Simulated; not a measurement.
# BaTiO3: tests of the settings, part 2 of 2

The task, for BaTiO3: see how the length of the Broyden history moves the results, then sweep the mixing preconditioner.

DFT LDA, scalar-relativistic, plane waves, PAW. Earlier steps stand in the parts before.

**9. Mixing preconditioner set to kerker**

File input.yaml:

```yaml
crystal:
  lattice:
    - [2.8276681575, 1.6325549719, 2.317731608]
    - [-2.8276681575, 1.6325549719, 2.317731608]
    - [0.0, -3.2651099438, 2.317731608]
  atoms:
    - { symbol: Ba, position: [0.0, 0.0, 0.0] }
    - { symbol: Ti, position: [0.514, 0.514, 0.514] }
    - { symbol: O, position: [0.4916, 0.4916, 0.9815] }
    - { symbol: O, position: [0.4916, 0.9815, 0.4916] }
    - { symbol: O, position: [0.9815, 0.4916, 0.4916] }
basis:
  ecutwfc: 420
kpoints:
  mp_grid: { grid: [6, 6, 6] }
hamiltonian:
  xc: lda
scf:
  occupations: { method: gaussian, width: 0.02 }
  mixing: { preconditioner: kerker }
  max_iter: 120
  lower_state_search: "off"
  initial_density: { chi_scale: 0, normalization: atom }
output:
  forces: true
  stress: true
  eigenvalues: true
```

The run is started by

```bash
$ dft run input.yaml --threads 1 --pin off --max-ram 2560MiB --backend cpu --events-out ev --progress --plain --runs-dir out
```

Standard output, cut to the lines that bear on the results:

```text
Warning: RAYON_NUM_THREADS=1 ignored (pool sized by the plan → 1); use --threads N
[...]
Pseudopotentials: kind: paw
Pseudopotential: Ba, paw, valence charge 10, recommended cutoff 420 eV (normal), Ba.paw
Pseudopotential: Ti, paw, valence charge 12, recommended cutoff 420 eV (normal), Ti.paw
Pseudopotential: O, paw, valence charge 6, recommended cutoff 420 eV (normal), O.paw
Functional definition: SPW92
[...]
Crystal: 5 atoms, lattice volume = 64.196 Å³
Basis set: ecut = 420 eV, 1237 PW (Γ)
Bands: 25, of which v1, the nominal top of the filled ones, is band 20 counted from 1 (19 counted from 0)
Symmetry: 6 space group operations
Space group: R3m (ITA 160), of the structure as read, at distance tolerance 4.0e-5 Å
k-points: 32 of 216 (time reversal used)
[...]
SCF iter   1: F=—  HF=-9910.171001 eV  |F-HF|=—  |Δ(HF+E_count)|=         —  Δρ=1.77e-1  dr2=2.24e1  ethr=3.10e-3  ⟨swp⟩=6.1  Hψ=3520  notcnv=0
[...]
SCF iter  10: F=-9904.448916 eV  HF=-9904.448916 eV  |F-HF|=5.16e-8  |Δ(HF+E_count)|=   1.50e-7  Δρ=8.61e-6  dr2=5.76e-8  ethr=2.50e-10  ⟨swp⟩=12.0  Hψ=4711  notcnv=0
[...]
SCF converged after 10 iterations
Free energy (F): -9904.448916 eV
[...]
E sigma→0 (E₀):  -9904.448916 eV
Fermi energy:    11.016219 eV
[...]
--- Forces (eV/Å), atoms counted from 1 ---
  atom   1  Ba     0.00000000     0.00000000     0.11890956
  atom   2  Ti    -0.00000000     0.00000000     0.10360127
  atom   3  O      0.00000000    -0.04416876    -0.07409161
  atom   4  O     -0.03825127     0.02208438    -0.07409161
  atom   5  O      0.03825127     0.02208438    -0.07409161
[...]
--- Stress (GPa, compression-positive) ---
       -6.049741      -0.000000      -0.000000
       -0.000000      -6.049741      -0.000000
       -0.000000      -0.000000      -6.177691
  P = ⅓ Tr σ = -6.0924 GPa (-60.924 kbar)
--- Band table (eV; the first three rows and the last of 32) ---
[... band rows left out ...]
[...]
```

Run time: 4 s. Hardware: 1 thread of Intel Xeon 6975P-C (Granite Rapids), shared host; peak memory 0.38 GiB.

Result: -1980.8898 eV/atom at zero smearing, pressure -6.09 GPa, largest force 0.119 eV/Å and a gap of 2.32 eV on the mesh.

**10. Mixing preconditioner: kerker-dos**

input.yaml: that of step 9 with these lines changed.

```diff
@@ -19,3 +19,3 @@
   occupations: { method: gaussian, width: 0.02 }
-  mixing: { preconditioner: kerker }
+  mixing: { preconditioner: kerker_dos }
   max_iter: 120
```

The run is started by

```bash
$ dft run input.yaml --threads 1 --pin off --max-ram 2560MiB --backend cpu --events-out ev --progress --plain --runs-dir out
```

Standard output, cut to the lines that bear on the results:

```text
Warning: RAYON_NUM_THREADS=1 ignored (pool sized by the plan → 1); use --threads N
[...]
Pseudopotentials: kind: paw
Pseudopotential: Ba, paw, valence charge 10, recommended cutoff 420 eV (normal), Ba.paw
Pseudopotential: Ti, paw, valence charge 12, recommended cutoff 420 eV (normal), Ti.paw
Pseudopotential: O, paw, valence charge 6, recommended cutoff 420 eV (normal), O.paw
Functional definition: SPW92
[...]
Crystal: 5 atoms, lattice volume = 64.196 Å³
Basis set: ecut = 420 eV, 1237 PW (Γ)
Bands: 25, of which v1, the nominal top of the filled ones, is band 20 counted from 1 (19 counted from 0)
Symmetry: 6 space group operations
Space group: R3m (ITA 160), of the structure as read, at distance tolerance 4.0e-5 Å
k-points: 32 of 216 (time reversal used)
[...]
SCF iter   1: F=—  HF=-9910.171001 eV  |F-HF|=—  |Δ(HF+E_count)|=         —  Δρ=1.77e-1  dr2=2.24e1  ethr=3.10e-3  ⟨swp⟩=6.1  Hψ=3520  notcnv=0
[...]
SCF iter  11: F=-9904.448916 eV  HF=-9904.448916 eV  |F-HF|=8.03e-9  |Δ(HF+E_count)|=   6.89e-8  Δρ=3.60e-6  dr2=8.53e-9  ethr=2.50e-10  ⟨swp⟩=11.6  Hψ=4615  notcnv=0
[...]
SCF converged after 11 iterations
Free energy (F): -9904.448916 eV
[...]
E sigma→0 (E₀):  -9904.448916 eV
Fermi energy:    11.016151 eV
[...]
--- Forces (eV/Å), atoms counted from 1 ---
  atom   1  Ba     0.00000000    -0.00000000     0.11881631
  atom   2  Ti     0.00000000     0.00000000     0.10376775
  atom   3  O      0.00000000    -0.04395456    -0.07413377
  atom   4  O     -0.03806577     0.02197728    -0.07413377
  atom   5  O      0.03806577     0.02197728    -0.07413377
[...]
--- Stress (GPa, compression-positive) ---
       -6.050191      -0.000000      -0.000000
       -0.000000      -6.050191      -0.000000
       -0.000000      -0.000000      -6.178156
  P = ⅓ Tr σ = -6.0928 GPa (-60.928 kbar)
--- Band table (eV; the first three rows and the last of 32) ---
[... band rows left out ...]
[...]
```

It took 4 s on 1 thread of Intel Xeon 6975P-C (Granite Rapids), shared host; peak memory 0.38 GiB.

This run gives -1980.8898 eV/atom at zero smearing, pressure -6.09 GPa, largest force 0.119 eV/Å and a gap of 2.32 eV on the mesh.

**11. Mixing preconditioner set to ldos**

input.yaml: that of step 10 with these lines changed.

```diff
@@ -19,3 +19,3 @@
   occupations: { method: gaussian, width: 0.02 }
-  mixing: { preconditioner: kerker_dos }
+  mixing: { preconditioner: ldos }
   max_iter: 120
```

The run is started by

```bash
$ dft run input.yaml --threads 1 --pin off --max-ram 2560MiB --backend cpu --events-out ev --progress --plain --runs-dir out
```

Standard output, cut to the lines that bear on the results:

```text
Warning: RAYON_NUM_THREADS=1 ignored (pool sized by the plan → 1); use --threads N
[...]
Pseudopotentials: kind: paw
Pseudopotential: Ba, paw, valence charge 10, recommended cutoff 420 eV (normal), Ba.paw
Pseudopotential: Ti, paw, valence charge 12, recommended cutoff 420 eV (normal), Ti.paw
Pseudopotential: O, paw, valence charge 6, recommended cutoff 420 eV (normal), O.paw
Functional definition: SPW92
[...]
Crystal: 5 atoms, lattice volume = 64.196 Å³
Basis set: ecut = 420 eV, 1237 PW (Γ)
Bands: 25, of which v1, the nominal top of the filled ones, is band 20 counted from 1 (19 counted from 0)
Symmetry: 6 space group operations
Space group: R3m (ITA 160), of the structure as read, at distance tolerance 4.0e-5 Å
k-points: 32 of 216 (time reversal used)
[...]
SCF iter   1: F=—  HF=-9910.171001 eV  |F-HF|=—  |Δ(HF+E_count)|=         —  Δρ=1.77e-1  dr2=2.24e1  ethr=3.10e-3  ⟨swp⟩=6.1  Hψ=3520  notcnv=0
[...]
SCF iter  10: F=-9904.448916 eV  HF=-9904.448916 eV  |F-HF|=5.08e-8  |Δ(HF+E_count)|=   1.65e-6  Δρ=8.41e-6  dr2=5.74e-8  ethr=2.50e-10  ⟨swp⟩=12.1  Hψ=5619  notcnv=0
[...]
SCF converged after 10 iterations
Free energy (F): -9904.448916 eV
[...]
E sigma→0 (E₀):  -9904.448916 eV
Fermi energy:    11.016119 eV
[...]
--- Forces (eV/Å), atoms counted from 1 ---
  atom   1  Ba     0.00000000    -0.00000000     0.11877973
  atom   2  Ti     0.00000000     0.00000000     0.10387931
  atom   3  O      0.00000000    -0.04382823    -0.07419200
  atom   4  O     -0.03795636     0.02191411    -0.07419200
  atom   5  O      0.03795636     0.02191411    -0.07419200
[...]
--- Stress (GPa, compression-positive) ---
       -6.050517      -0.000000      -0.000000
       -0.000000      -6.050517      -0.000000
       -0.000000      -0.000000      -6.178444
  P = ⅓ Tr σ = -6.0932 GPa (-60.932 kbar)
--- Band table (eV; the first three rows and the last of 32) ---
[... band rows left out ...]
[...]
```

Run time: 4.4 s. Hardware: 1 thread of Intel Xeon 6975P-C (Granite Rapids), shared host; peak memory 0.38 GiB.

This run gives -1980.8898 eV/atom at zero smearing, pressure -6.09 GPa, largest force 0.119 eV/Å and a gap of 2.32 eV on the mesh.

**12. What the mixing preconditioner changes**

Each run starts from the atoms' densities, without the program's better default start.

```
mixing preconditioner  converged  SCF cycles  energy above the lowest (meV/atom)  CPU time
                 none        yes          12                                0.00     4.8 s
               kerker        yes          10                                0.00       4 s
           kerker-dos        yes          11                                0.00     3.9 s
                 ldos        yes          10                                0.00     4.4 s
```

Times: CPU seconds on a shared machine, a rough guide.

Residual dr2 (eV) at cycles 1, 3, 5 and 9:

```
mixing preconditioner        1        3        5        9
                 none  2.2e+01  6.4e+00  2.2e+00  2.6e-03
               kerker  2.2e+01  3.9e-01  4.6e-02  3.7e-07
           kerker-dos  2.2e+01  4.1e+00  3.3e-02  1.6e-05
                 ldos  2.2e+01  6.4e+00  4.0e-01  7.3e-06
```

**13. What came out**

This closing draws on all 2 parts.

| quantity | value |
| --- | --- |
| fewest cycles, length of the Broyden history | 9 with 8 |
| fewest cycles, mixing preconditioner | 10 with kerker and ldos |

What this shows: For the length of the Broyden history, the fewest cycles, 9, come with 8; the most, 14, with 1. All converged runs end on the same energy: here the setting changes the path, not the answer. Cycles by mixing preconditioner: 10 for kerker and ldos, up to 12 for none.
